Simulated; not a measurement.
# GaH₃+ (doublet): wB97X-V, wB97M-V, B2PLYP, RPA-PBE over a scan of the distance Ga1–H3, cc-pVTZ, part 2 of 3

Gaussian basis; cc-pVTZ, all electrons in the functionals, frozen cores in the correlation of double hybrids and RPA. Earlier steps stand in the parts before.

## (10) wB97M-V, 1.702 Å

File in.yaml:

```yaml
crystal:
  periodic: [false, false, false]
  atoms:
    - {symbol: Ga, position_ang: [0.000000, 0.025145, 0.002347]}
    - {symbol: H, position_ang: [0.000000, -2.047446, 0.002347]}
    - {symbol: H, position_ang: [0.000000, 0.160796, -1.694238]}
    - {symbol: H, position_ang: [0.000000, 0.147250, 1.529517]}
basis:
  gaussian: {orbitals: cc-pVTZ}
total_charge: 1
magnetization: {spin_polarized: true, initial_magnetization: 1}
hamiltonian: {xc: {name: wB97M-V}}
output: {orbitals: {seedname: orbitals}}
```

Launch:

```
dft run in.yaml --threads 1 --pin off --events-out ev --progress --plain --max-ram 2393MiB
```

Output, cut to the lines that bear on the results:

```text
Functional definition: wB97M-V
  name "wB97M-V"
  cite "Mardirossian & Head-Gordon, J. Chem. Phys. 144, 214110 (2016) doi:10.1063/1.4952647"
  cite "Becke, J. Chem. Phys. 107, 8554 (1997) doi:10.1063/1.475007"
  cite "Vydrov & Van Voorhis, J. Chem. Phys. 133, 244103 (2010) doi:10.1063/1.3521275"
  # Of w^i u^j: cxij and so on, Table III.
[...]
  gx(w, u) = 1 - cx + cx01*u + cx10*w
[...]
      + integral(e_c_pw_mod_opposite_spin*gos(b97_w_opposite, b97_u_opposite)) + vv10(b, c)
560 factors; their error is unknown
145 factors; integrals over basis functions are off by at most 1.5e-5 eV
[...]
mean field -52413.16657589 eV, -1926.1483447438 hartree, gradient 7.8e-5 eV, S^2 0.752170; 0 other end points of the search recorded, 0 dependent functions left out
reference -52413.16662219 eV, -1926.1483464451 hartree; 17, 16 occupied and 68, 69 virtual orbitals, 560 factors
Total energy: -52413.16662219 eV, -1926.1483464451 hartree
```

Run time: 9.5 s. Hardware: 1 thread of Arm Neoverse V1, shared host.

From the report: ⟨S²⟩ of the determinant 0.752 (pure doublet: 0.75).

From 1.532 Å: +5.0 kcal/mol.

## (11) wB97M-V, 2.118 Å

File in.yaml:

```yaml
crystal:
  periodic: [false, false, false]
  atoms:
    - {symbol: Ga, position_ang: [0.000000, 0.024686, 0.008093]}
    - {symbol: H, position_ang: [0.000000, -2.047905, 0.008093]}
    - {symbol: H, position_ang: [0.000000, 0.193492, -2.103169]}
    - {symbol: H, position_ang: [0.000000, 0.146791, 1.535263]}
basis:
  gaussian: {orbitals: cc-pVTZ}
total_charge: 1
magnetization: {spin_polarized: true, initial_magnetization: 1}
hamiltonian: {xc: {name: wB97M-V}}
output: {orbitals: {seedname: orbitals}}
```

The command is unchanged.

Output, cut to the lines that bear on the results:

```text
Functional definition: wB97M-V
  name "wB97M-V"
  cite "Mardirossian & Head-Gordon, J. Chem. Phys. 144, 214110 (2016) doi:10.1063/1.4952647"
  cite "Becke, J. Chem. Phys. 107, 8554 (1997) doi:10.1063/1.475007"
  cite "Vydrov & Van Voorhis, J. Chem. Phys. 133, 244103 (2010) doi:10.1063/1.3521275"
  # Of w^i u^j: cxij and so on, Table III.
[...]
  gx(w, u) = 1 - cx + cx01*u + cx10*w
[...]
      + integral(e_c_pw_mod_opposite_spin*gos(b97_w_opposite, b97_u_opposite)) + vv10(b, c)
560 factors; their error is unknown
145 factors; integrals over basis functions are off by at most 1.7e-5 eV
[...]
mean field -52411.96092478 eV, -1926.1040378825 hartree, gradient 1.9e-5 eV, S^2 0.773196; 2 other end points of the search recorded, 0 dependent functions left out
reference -52411.96097184 eV, -1926.1040396120 hartree; 17, 16 occupied and 68, 69 virtual orbitals, 560 factors
Total energy: -52411.96097184 eV, -1926.1040396120 hartree
```

Run time: 16 s. Hardware: 1 thread of Arm Neoverse V1, shared host.

From the report: ⟨S²⟩ of the determinant 0.773 (pure doublet: 0.75).

From 1.532 Å: +32.8 kcal/mol.

## (12) wB97M-V, 2.894 Å

File in.yaml:

```yaml
crystal:
  periodic: [false, false, false]
  atoms:
    - {symbol: Ga, position_ang: [0.000000, 0.023829, 0.018810]}
    - {symbol: H, position_ang: [0.000000, -2.048762, 0.018810]}
    - {symbol: H, position_ang: [0.000000, 0.254483, -2.865983]}
    - {symbol: H, position_ang: [0.000000, 0.145934, 1.545980]}
basis:
  gaussian: {orbitals: cc-pVTZ}
total_charge: 1
magnetization: {spin_polarized: true, initial_magnetization: 1}
hamiltonian: {xc: {name: wB97M-V}}
output: {orbitals: {seedname: orbitals}}
```

Launched as before.

Output, cut to the lines that bear on the results:

```text
Functional definition: wB97M-V
  name "wB97M-V"
  cite "Mardirossian & Head-Gordon, J. Chem. Phys. 144, 214110 (2016) doi:10.1063/1.4952647"
  cite "Becke, J. Chem. Phys. 107, 8554 (1997) doi:10.1063/1.475007"
  cite "Vydrov & Van Voorhis, J. Chem. Phys. 133, 244103 (2010) doi:10.1063/1.3521275"
  # Of w^i u^j: cxij and so on, Table III.
[...]
  gx(w, u) = 1 - cx + cx01*u + cx10*w
[...]
      + integral(e_c_pw_mod_opposite_spin*gos(b97_w_opposite, b97_u_opposite)) + vv10(b, c)
560 factors; their error is unknown
145 factors; integrals over basis functions are off by at most 2.8e-5 eV
[...]
mean field -52410.68245047 eV, -1926.0570548183 hartree, gradient 1.1e-5 eV, S^2 1.166838; 2 other end points of the search recorded, 0 dependent functions left out
reference -52410.68249821 eV, -1926.0570565727 hartree; 17, 16 occupied and 68, 69 virtual orbitals, 560 factors
Total energy: -52410.68249821 eV, -1926.0570565727 hartree
```

Wall time 34 s (1 thread of Arm Neoverse V1, shared host).

From the report: ⟨S²⟩ of the determinant 1.167 (pure doublet: 0.75).

From 1.532 Å: +62.3 kcal/mol.

## (13) wB97M-V, 4.154 Å

File in.yaml:

```yaml
crystal:
  periodic: [false, false, false]
  atoms:
    - {symbol: Ga, position_ang: [0.000000, 0.022438, 0.036213]}
    - {symbol: H, position_ang: [0.000000, -2.050153, 0.036213]}
    - {symbol: H, position_ang: [0.000000, 0.353514, -4.104573]}
    - {symbol: H, position_ang: [0.000000, 0.144543, 1.563383]}
basis:
  gaussian: {orbitals: cc-pVTZ}
total_charge: 1
magnetization: {spin_polarized: true, initial_magnetization: 1}
hamiltonian: {xc: {name: wB97M-V}}
output: {orbitals: {seedname: orbitals}}
```

Launched as before.

Output, cut to the lines that bear on the results:

```text
Functional definition: wB97M-V
  name "wB97M-V"
  cite "Mardirossian & Head-Gordon, J. Chem. Phys. 144, 214110 (2016) doi:10.1063/1.4952647"
  cite "Becke, J. Chem. Phys. 107, 8554 (1997) doi:10.1063/1.475007"
  cite "Vydrov & Van Voorhis, J. Chem. Phys. 133, 244103 (2010) doi:10.1063/1.3521275"
  # Of w^i u^j: cxij and so on, Table III.
[...]
  gx(w, u) = 1 - cx + cx01*u + cx10*w
[...]
      + integral(e_c_pw_mod_opposite_spin*gos(b97_w_opposite, b97_u_opposite)) + vv10(b, c)
560 factors; their error is unknown
145 factors; integrals over basis functions are off by at most 3.8e-5 eV
[...]
mean field -52410.38698054 eV, -1926.0461964987 hartree, gradient 2.6e-5 eV, S^2 1.259946; 6 other end points of the search recorded, 0 dependent functions left out
reference -52410.38703255 eV, -1926.0461984099 hartree; 17, 16 occupied and 68, 69 virtual orbitals, 560 factors
Total energy: -52410.38703255 eV, -1926.0461984099 hartree
```

Wall time 46 s (1 thread of Arm Neoverse V1, shared host); peak memory 0.26 GiB.

From the report: ⟨S²⟩ of the determinant 1.260 (pure doublet: 0.75). The determinant is far from a pure spin state, so its energy mixes those of several spin states (harmless only where they are near-degenerate, as at dissociation).

From 1.532 Å: +69.1 kcal/mol.

## (14) B2PLYP, 1.356 Å

File in.yaml:

```yaml
crystal:
  periodic: [false, false, false]
  atoms:
    - {symbol: Ga, position_ang: [0.000000, 0.025527, -0.002431]}
    - {symbol: H, position_ang: [0.000000, -2.047064, -0.002431]}
    - {symbol: H, position_ang: [0.000000, 0.133602, -1.354118]}
    - {symbol: H, position_ang: [0.000000, 0.147632, 1.524739]}
basis:
  gaussian: {orbitals: cc-pVTZ}
total_charge: 1
magnetization: {spin_polarized: true, initial_magnetization: 1}
hamiltonian: {xc: {name: B2PLYP}}
correlation: {electrons: outside_noble_gas}
```

Launched as before.

Output, cut to the lines that bear on the results:

```text
Functional definition: B2PLYP
  name "B2PLYP"
  cite "Grimme, J. Chem. Phys. 124, 034108 (2006) doi:10.1063/1.2148954"
  cite "Becke, Phys. Rev. A 38, 3098 (1988) doi:10.1103/PhysRevA.38.3098"
  cite "Lee, Yang & Parr, Phys. Rev. B 37, 785 (1988) doi:10.1103/PhysRevB.37.785"
[...]
506 factors; integrals over basis functions are off by at most 1.6e-3 eV
[...]
mean field -52404.39394140 eV, -1925.8259563725 hartree, gradient 3.2e-6 eV, S^2 0.752647; 0 other end points of the search recorded, 0 dependent functions left out
14 core orbitals not correlated: weight in the atoms' cores, before any rotation towards them, 0.992 or more for the frozen orbitals, at most 0.005 for the correlated occupied ones
reference -52404.39408013 eV, -1925.8259614706 hartree; 3, 2 occupied and 68, 69 virtual orbitals, 506 factors
second order -2.06945005 eV of doubles, -0.00000000 eV of singles
Total energy: -52404.95283164 eV, -1925.8464952100 hartree
```

Run time: 3.4 s. Hardware: 1 thread of Arm Neoverse V1, shared host.

From the report: ⟨S²⟩ of the determinant 0.753 (pure doublet: 0.75).

## (15) B2PLYP, 1.532 Å

File in.yaml:

```yaml
crystal:
  periodic: [false, false, false]
  atoms:
    - {symbol: Ga, position_ang: [0.000000, 0.025333, 0.000000]}
    - {symbol: H, position_ang: [0.000000, -2.047258, 0.000000]}
    - {symbol: H, position_ang: [0.000000, 0.147438, -1.527170]}
    - {symbol: H, position_ang: [0.000000, 0.147438, 1.527170]}
basis:
  gaussian: {orbitals: cc-pVTZ}
total_charge: 1
magnetization: {spin_polarized: true, initial_magnetization: 1}
hamiltonian: {xc: {name: B2PLYP}}
correlation: {electrons: outside_noble_gas}
```

Launched as before.

Output, cut to the lines that bear on the results:

```text
Functional definition: B2PLYP
  name "B2PLYP"
  cite "Grimme, J. Chem. Phys. 124, 034108 (2006) doi:10.1063/1.2148954"
  cite "Becke, Phys. Rev. A 38, 3098 (1988) doi:10.1103/PhysRevA.38.3098"
  cite "Lee, Yang & Parr, Phys. Rev. B 37, 785 (1988) doi:10.1103/PhysRevB.37.785"
[...]
505 factors; integrals over basis functions are off by at most 1.7e-3 eV
[...]
mean field -52404.71658860 eV, -1925.8378134385 hartree, gradient 2.0e-6 eV, S^2 0.752952; 0 other end points of the search recorded, 0 dependent functions left out
14 core orbitals not correlated: weight in the atoms' cores, before any rotation towards them, 0.995 or more for the frozen orbitals, at most 0.002 for the correlated occupied ones
reference -52404.71672722 eV, -1925.8378185324 hartree; 3, 2 occupied and 68, 69 virtual orbitals, 505 factors
second order -2.11283045 eV of doubles, -0.00000000 eV of singles
Total energy: -52405.28719144 eV, -1925.8587827058 hartree
```

Run time: 3.2 s. Hardware: 1 thread of Arm Neoverse V1, shared host.

From the report: ⟨S²⟩ of the determinant 0.753 (pure doublet: 0.75).

## (16) B2PLYP, 1.702 Å

File in.yaml:

```yaml
crystal:
  periodic: [false, false, false]
  atoms:
    - {symbol: Ga, position_ang: [0.000000, 0.025145, 0.002347]}
    - {symbol: H, position_ang: [0.000000, -2.047446, 0.002347]}
    - {symbol: H, position_ang: [0.000000, 0.160796, -1.694238]}
    - {symbol: H, position_ang: [0.000000, 0.147250, 1.529517]}
basis:
  gaussian: {orbitals: cc-pVTZ}
total_charge: 1
magnetization: {spin_polarized: true, initial_magnetization: 1}
hamiltonian: {xc: {name: B2PLYP}}
correlation: {electrons: outside_noble_gas}
```

Same command.

Output, cut to the lines that bear on the results:

```text
Functional definition: B2PLYP
  name "B2PLYP"
  cite "Grimme, J. Chem. Phys. 124, 034108 (2006) doi:10.1063/1.2148954"
  cite "Becke, Phys. Rev. A 38, 3098 (1988) doi:10.1103/PhysRevA.38.3098"
  cite "Lee, Yang & Parr, Phys. Rev. B 37, 785 (1988) doi:10.1103/PhysRevB.37.785"
[...]
507 factors; integrals over basis functions are off by at most 1.6e-3 eV
[...]
mean field -52404.51396297 eV, -1925.8303670838 hartree, gradient 3.3e-6 eV, S^2 0.753731; 0 other end points of the search recorded, 0 dependent functions left out
14 core orbitals not correlated: weight in the atoms' cores, before any rotation towards them, 0.997 or more for the frozen orbitals, at most 0.002 for the correlated occupied ones
reference -52404.51410285 eV, -1925.8303722241 hartree; 3, 2 occupied and 68, 69 virtual orbitals, 507 factors
second order -2.17341097 eV of doubles, -0.00000000 eV of singles
Total energy: -52405.10092381 eV, -1925.8519374967 hartree
```

Run time: 3.1 s. Hardware: 1 thread of Arm Neoverse V1, shared host.

From the report: ⟨S²⟩ of the determinant 0.754 (pure doublet: 0.75).

From 1.532 Å: +4.3 kcal/mol.

## (17) B2PLYP, 2.118 Å

File in.yaml:

```yaml
crystal:
  periodic: [false, false, false]
  atoms:
    - {symbol: Ga, position_ang: [0.000000, 0.024686, 0.008093]}
    - {symbol: H, position_ang: [0.000000, -2.047905, 0.008093]}
    - {symbol: H, position_ang: [0.000000, 0.193492, -2.103169]}
    - {symbol: H, position_ang: [0.000000, 0.146791, 1.535263]}
basis:
  gaussian: {orbitals: cc-pVTZ}
total_charge: 1
magnetization: {spin_polarized: true, initial_magnetization: 1}
hamiltonian: {xc: {name: B2PLYP}}
correlation: {electrons: outside_noble_gas}
```

Launched as before.

Output, cut to the lines that bear on the results:

```text
Functional definition: B2PLYP
  name "B2PLYP"
  cite "Grimme, J. Chem. Phys. 124, 034108 (2006) doi:10.1063/1.2148954"
  cite "Becke, Phys. Rev. A 38, 3098 (1988) doi:10.1103/PhysRevA.38.3098"
  cite "Lee, Yang & Parr, Phys. Rev. B 37, 785 (1988) doi:10.1103/PhysRevB.37.785"
[...]
504 factors; integrals over basis functions are off by at most 1.6e-3 eV
[...]
mean field -52403.33305860 eV, -1925.7869696485 hartree, gradient 3.5e-6 eV, S^2 0.831667; 2 other end points of the search recorded, 0 dependent functions left out
14 core orbitals not correlated: weight in the atoms' cores, before any rotation towards them, 0.997 or more for the frozen orbitals, at most 0.001 for the correlated occupied ones
reference -52403.33320081 eV, -1925.7869748747 hartree; 3, 2 occupied and 68, 69 virtual orbitals, 504 factors
second order -2.25365122 eV of doubles, -0.00000000 eV of singles
Total energy: -52403.94168664 eV, -1925.8093363165 hartree
```

Run time: 5.5 s. Hardware: 1 thread of Arm Neoverse V1, shared host.

From the report: ⟨S²⟩ of the determinant 0.832 (pure doublet: 0.75).

From 1.532 Å: +31.0 kcal/mol.

## (18) B2PLYP, 2.894 Å

File in.yaml:

```yaml
crystal:
  periodic: [false, false, false]
  atoms:
    - {symbol: Ga, position_ang: [0.000000, 0.023829, 0.018810]}
    - {symbol: H, position_ang: [0.000000, -2.048762, 0.018810]}
    - {symbol: H, position_ang: [0.000000, 0.254483, -2.865983]}
    - {symbol: H, position_ang: [0.000000, 0.145934, 1.545980]}
basis:
  gaussian: {orbitals: cc-pVTZ}
total_charge: 1
magnetization: {spin_polarized: true, initial_magnetization: 1}
hamiltonian: {xc: {name: B2PLYP}}
correlation: {electrons: outside_noble_gas}
```

Same command.

Output, cut to the lines that bear on the results:

```text
Functional definition: B2PLYP
  name "B2PLYP"
  cite "Grimme, J. Chem. Phys. 124, 034108 (2006) doi:10.1063/1.2148954"
  cite "Becke, Phys. Rev. A 38, 3098 (1988) doi:10.1103/PhysRevA.38.3098"
  cite "Lee, Yang & Parr, Phys. Rev. B 37, 785 (1988) doi:10.1103/PhysRevB.37.785"
[...]
500 factors; integrals over basis functions are off by at most 1.7e-3 eV
[...]
mean field -52402.19535535 eV, -1925.7451598253 hartree, gradient 3.6e-6 eV, S^2 1.329847; 6 other end points of the search recorded, 0 dependent functions left out
14 core orbitals not correlated: weight in the atoms' cores, before any rotation towards them, 0.998 or more for the frozen orbitals, at most 0.002 for the correlated occupied ones
reference -52402.19550519 eV, -1925.7451653318 hartree; 3, 2 occupied and 68, 69 virtual orbitals, 500 factors
second order -1.63888713 eV of doubles, -0.00000000 eV of singles
Total energy: -52402.63800471 eV, -1925.7614268894 hartree
```

Run time: 12 s. Hardware: 1 thread of Arm Neoverse V1, shared host.

From the report: ⟨S²⟩ of the determinant 1.330 (pure doublet: 0.75). The determinant is far from a pure spin state, so its energy mixes those of several spin states (harmless only where they are near-degenerate, as at dissociation).

From 1.532 Å: +61.1 kcal/mol.

(Continued in part 3 of 3.)
